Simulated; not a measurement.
**KF: stress in a strained cell**

Aim: deform KF (zz strain of +1 %) and compute stress, forces and field gradients with LAPW, PAW and all-electron datasets made for the crystal.

Computed with an electronic-structure code (DFT PBEsol, scalar-relativistic, unless a step's input says otherwise).

### 1 The system as given

Symmetry: Fm-3m, No. 225, cubic system. The conventional cell has a = 5.347 Å, b = 5.347 Å, c = 5.347 Å, α = 90.00°, β = 90.00°, γ = 90.00°. K (site symmetry m-3m) has 6 F at 2.67 Å as nearest neighbours. F (site symmetry m-3m) has 6 K at 2.67 Å as nearest neighbours.

As a file:

```cif
data_structure
_symmetry_space_group_name_H-M 'P 1'
_symmetry_Int_Tables_number 1
_cell_length_a 3.7809
_cell_length_b 3.7809
_cell_length_c 3.7809
_cell_angle_alpha 60.000
_cell_angle_beta 60.000
_cell_angle_gamma 60.000
_cell_volume 38.22
loop_
_atom_site_label
_atom_site_type_symbol
_atom_site_fract_x
_atom_site_fract_y
_atom_site_fract_z
_atom_site_occupancy
K1 K 0.00000 0.00000 0.00000 1
F1 F 0.50000 0.50000 0.50000 1
```

Atoms are numbered in the order of the input: K1, F2.

### 2 The deformed structure

Space group Fm-3m before, I4/mmm after.

### 3 LAPW, all electrons

Contents of input.yaml:

```yaml
crystal:
  lattice:
    - [0.0, 2.6735, 2.700235]
    - [2.6735, 0.0, 2.700235]
    - [2.6735, 2.6735, 0.0]
  atoms:
    - { symbol: K, position: [0.0, 0.0, 0.0] }
    - { symbol: F, position: [0.5, 0.5, 0.5] }
kpoints:
  mp_grid: { grid: [9, 9, 9] }
  band_path:
    path:
      - [0.0, 0.0, 0.0]
      - [0.0, 0.5, 0.5]
      - [0.25, 0.75, 0.5]
      - [0.0, 0.5, 0.0]
      - [0.0, 0.0, 0.0]
      - [0.5, 0.5, 0.0]
      - [0.3725370062, 0.6274629938, 0.0]
      - [-0.3725370062, 0.3725370062, 0.0]
      - [0.0, 0.0, 0.0]
    npoints: 5
scf:
  occupations: { method: fermi_dirac, width: 0.01 }
hamiltonian:
  xc: pbesol
  pseudopotentials: { kind: all_electron, lapw: { basis_error: 0.001 } }
output:
  forces: true
  stress: true
  eigenvalues: true
```

On the command line:

```sh
> dft run input.yaml --threads 1 --pin off --max-ram 3072MiB --backend cpu --events-out ev --progress --plain --runs-dir out
```

What it wrote, shortened:

```text
LAPW: plane waves up to 7.299 Å⁻¹, error target 1.0e-3 eV per atom; small_component_spin mean_spin; F in spheres of 1.329 Å, 7 of its electrons in bands, Dirac shells []; K in spheres of 1.345 Å, 17 of its electrons in bands, Dirac shells []
[...]
Pseudopotentials: kind: all_electron
Pseudopotential: K, LAPW, valence charge 17, Koelling and Harmon's equation, gaussian nucleus
Pseudopotential: F, LAPW, valence charge 7, Koelling and Harmon's equation, gaussian nucleus
Functional definition: PBEsol
[...]
Crystal: 2 atoms, lattice volume = 38.600 Å³
Basis set: ecut = 202.98509351681895 eV, 259 PW (Γ), exchange–correlation at level 2
Bands: 16, of which v1, the nominal top of the filled ones, is band 12 counted from 1 (11 counted from 0)
Symmetry: 16 space group operations
Space group: I4/mmm (ITA 139), of the structure as read, at distance tolerance 3.4e-5 Å
k-points: 75 of 729
[...]
SCF iter   1: F=—  HF=-19077.543969 eV  |F-HF|=—  |Δ(HF+E_count)|=         —  Δρ=3.56e-2  dr2=8.19e-1  ethr=3.41e-3  ⟨swp⟩=2.0  Hψ=7489  notcnv=0
[...]
SCF iter   8: F=-19076.374451 eV  HF=-19076.374451 eV  |F-HF|=1.80e-8  |Δ(HF+E_count)|=   1.79e-8  Δρ=3.39e-6  dr2=7.30e-9  ethr=1.41e-9  ⟨swp⟩=3.0  Hψ=3818  notcnv=0
[...]
NSCF: frozen V_eff on 41 k-points
SCF converged after 8 iterations
Free energy (F): -19076.374451 eV
[...]
E sigma→0 (E₀):  -19076.374451 eV
Fermi energy:    4.629086 eV
[...]
--- Forces (eV/Å), atoms counted from 1 ---
  atom   1  K      0.00000000     0.00000000    -0.00000000
  atom   2  F      0.00000000     0.00000000     0.00000000
[...]
--- Stress (GPa, compression-positive) ---
       -0.848797       0.000000       0.000000
        0.000000      -0.848797       0.000000
        0.000000       0.000000      -1.284268
  P = ⅓ Tr σ = -0.9940 GPa (-9.940 kbar)
--- Band table (eV; the first three rows and the last of 75) ---
  k-point 0: bands = ["-341.7095", "-268.7361", "-268.7348", "-268.7348", "-24.3602", "-16.8935", "-7.6829", "-7.6807", "-7.6807", "1.6181", "1.6318", "1.6318", "7.6102", "12.1896", "12.2487", "12.2487"]
[...]
```

Run time: 9.1 s. Hardware: 1 thread of Arm Neoverse V2, shared host; peak memory 0.31 GiB.

This run gives: pressure -0.99 GPa; gap 5.98 eV, direct at Γ.

### 4 Frozen-core PAW

Contents of input.yaml:

```yaml
crystal:
  lattice:
    - [0.0, 2.6735, 2.700235]
    - [2.6735, 0.0, 2.700235]
    - [2.6735, 2.6735, 0.0]
  atoms:
    - { symbol: K, position: [0.0, 0.0, 0.0] }
    - { symbol: F, position: [0.5, 0.5, 0.5] }
kpoints:
  mp_grid: { grid: [9, 9, 9] }
scf:
  occupations: { method: fermi_dirac, width: 0.01 }
hamiltonian:
  xc: pbesol
  pseudopotentials: { kind: paw }
output:
  forces: true
  stress: true
  eigenvalues: true
  efg: { contact_densities: true }
```

On the command line:

```sh
> dft run input.yaml --threads 1 --pin off --max-ram 3072MiB --backend cpu --events-out ev --progress --plain --runs-dir out
```

What it wrote, shortened:

```text
[...]
Pseudopotentials: kind: paw
Pseudopotential: K, paw, valence charge 9, recommended cutoff 420 eV (normal)
Pseudopotential: F, paw, valence charge 7, recommended cutoff 420 eV (normal)
[... 1 set-up line as earlier in the session ...]
[...]
Crystal: 2 atoms, lattice volume = 38.600 Å³
Basis set: ecut = 420 eV, 741 PW (Γ), exchange–correlation on 54×54×54 points (8 copies of the dense FFT grid, shifted against one another)
Bands: 12, of which v1, the nominal top of the filled ones, is band 8 counted from 1 (7 counted from 0)
[... 2 set-up lines as earlier in the session ...]
k-points: 75 of 729
[...]
SCF iter   1: F=—  HF=-2319.108924 eV  |F-HF|=—  |Δ(HF+E_count)|=         —  Δρ=9.65e-3  dr2=2.36e-2  ethr=1.77e-3  ⟨swp⟩=6.4  Hψ=6013  notcnv=0
[...]
Fermi energy:    4.282181 eV
[...]
--- Forces (eV/Å), atoms counted from 1 ---
  atom   1  K     -0.00000000     0.00000000     0.00000000
  atom   2  F      0.00000000     0.00000000    -0.00000000
[...]
--- Stress (GPa, compression-positive) ---
       -0.849803       0.000000       0.000000
        0.000000      -0.849803       0.000000
        0.000000       0.000000      -1.285842
  P = ⅓ Tr σ = -0.9951 GPa (-9.951 kbar)
--- PAW observables at the nuclei: V_zz in 10²¹ V/m², potentials from the cell's mean, atoms counted from 1 ---
  atom   1  K  V_zz =    +0.249212   η = 0.0000   by run symmetry: allowed
            electrostatic potential = -2063.956658 V   contact ρ = 34665.356984 e/Å³
  atom   2  F  V_zz =    +0.112057   η = 0.0000   by run symmetry: allowed
            electrostatic potential = -735.932522 V   contact ρ = 3109.108990 e/Å³
--- Band table (eV; the first three rows and the last of 75) ---
  k-point 0: bands = ["-24.7094", "-17.2438", "-8.0336", "-8.0314", "-8.0314", "1.2688", "1.2825", "1.2825", "7.2658", "11.8408", "11.8998", "11.8998"]
[...]
```

It took 2.5 s on 1 thread of Arm Neoverse V2, shared host; peak memory 0.32 GiB.

Read from it: pressure -1.00 GPa; gap on the k mesh 5.98 eV (an odd mesh misses the zone boundary); Vzz K1 0.25 (η = 0.00), F2 0.11 (η = 0.00) (10²¹ V/m²).

### 5 Datasets made for this crystal

Changes to input.yaml since step 4:

```diff
@@ -14,3 +14,3 @@
   xc: pbesol
-  pseudopotentials: { kind: paw }
+  pseudopotentials: { kind: all_electron, datasets: crystal }
 output:
```

On the command line:

```sh
> dft run input.yaml --threads 1 --pin off --max-ram 3072MiB --backend cpu --events-out ev --progress --plain --runs-dir out
```

What it wrote, shortened:

```text
[...]
[... 1 set-up line as earlier in the session ...]
Pseudopotential: K, paw, valence charge 9, recommended cutoff 260 eV (normal), Koelling and Harmon's equation, gaussian nucleus
Pseudopotential: F, paw, valence charge 7, recommended cutoff 260 eV (normal), Koelling and Harmon's equation, gaussian nucleus
[... 1 set-up line as earlier in the session ...]
[...]
Crystal: 2 atoms, lattice volume = 38.600 Å³
Basis set: ecut = 260 eV, 339 PW (Γ), exchange–correlation on 40×40×40 points (8 copies of the dense FFT grid, shifted against one another)
Bands: 12, of which v1, the nominal top of the filled ones, is band 8 counted from 1 (7 counted from 0)
[... 2 set-up lines as earlier in the session ...]
k-points: 75 of 729
[...]
--- Forces (eV/Å), atoms counted from 1 ---
  atom   1  K     -0.00000000     0.00000000    -0.00000000
  atom   2  F      0.00000000     0.00000000     0.00000000
[...]
--- Stress (GPa, compression-positive) ---
       -0.846567       0.000000       0.000000
        0.000000      -0.846567       0.000000
        0.000000       0.000000      -1.283698
  P = ⅓ Tr σ = -0.9923 GPa (-9.923 kbar)
--- PAW observables at the nuclei: V_zz in 10²¹ V/m², potentials from the cell's mean, atoms counted from 1 ---
  atom   1  K  V_zz =    +0.247747   η = 0.0000   by run symmetry: allowed
            electrostatic potential = -2062.525271 V   contact ρ = 34705.403756 e/Å³
  atom   2  F  V_zz =    +0.111529   η = 0.0000   by run symmetry: allowed
            electrostatic potential = -735.128303 V   contact ρ = 3110.095768 e/Å³
--- Band table (eV; the first three rows and the last of 75) ---
  k-point 0: bands = ["-24.3599", "-16.8934", "-7.6827", "-7.6805", "-7.6805", "1.6182", "1.6319", "1.6319", "7.6098", "12.1894"]
[...]
```

It took 5.7 s on 1 thread of Arm Neoverse V2, shared host; peak memory 0.41 GiB.

This run gives: pressure -0.99 GPa; Vzz K1 0.25 (η = 0.00), F2 0.11 (η = 0.00) (10²¹ V/m²).

### 6 Stress and forces compared

Stress (GPa, compression positive):

```tsv
method	xx	yy	zz	yz	xz	xy
LAPW	-0.85	-0.85	-1.28	0.00	0.00	0.00
PAW	-0.85	-0.85	-1.29	0.00	0.00	0.00
crystal datasets	-0.85	-0.85	-1.28	0.00	0.00	0.00
```

```
          method  pressure (GPa)  gap on the k mesh (eV)  Vzz K1 (10²¹ V/m²)  Vzz F2 (10²¹ V/m²)  SCF cycles, all passes
            LAPW           -0.99                    5.98                   –                   –                       8
             PAW           -1.00                    5.98                0.25                0.11                       6
crystal datasets           -0.99                       –                0.25                0.11                       7
```

### 7 Results

| quantity | value |
| --- | --- |
| pressure | LAPW -0.99, PAW -1.00, crystal datasets -0.99 GPa |
| largest shear or deviatoric stress (LAPW) | 0.29 GPa |

What this shows: The largest part of the stress beyond the pressure is 0.29 GPa in size, in the zz component; the atoms are carried along and not relaxed. No run of the undeformed cell stands beside it, so the pressure holds what the given cell had before the change. PAW: stress within 0.01 GPa of LAPW. Crystal datasets: stress within 0.01 GPa of LAPW.
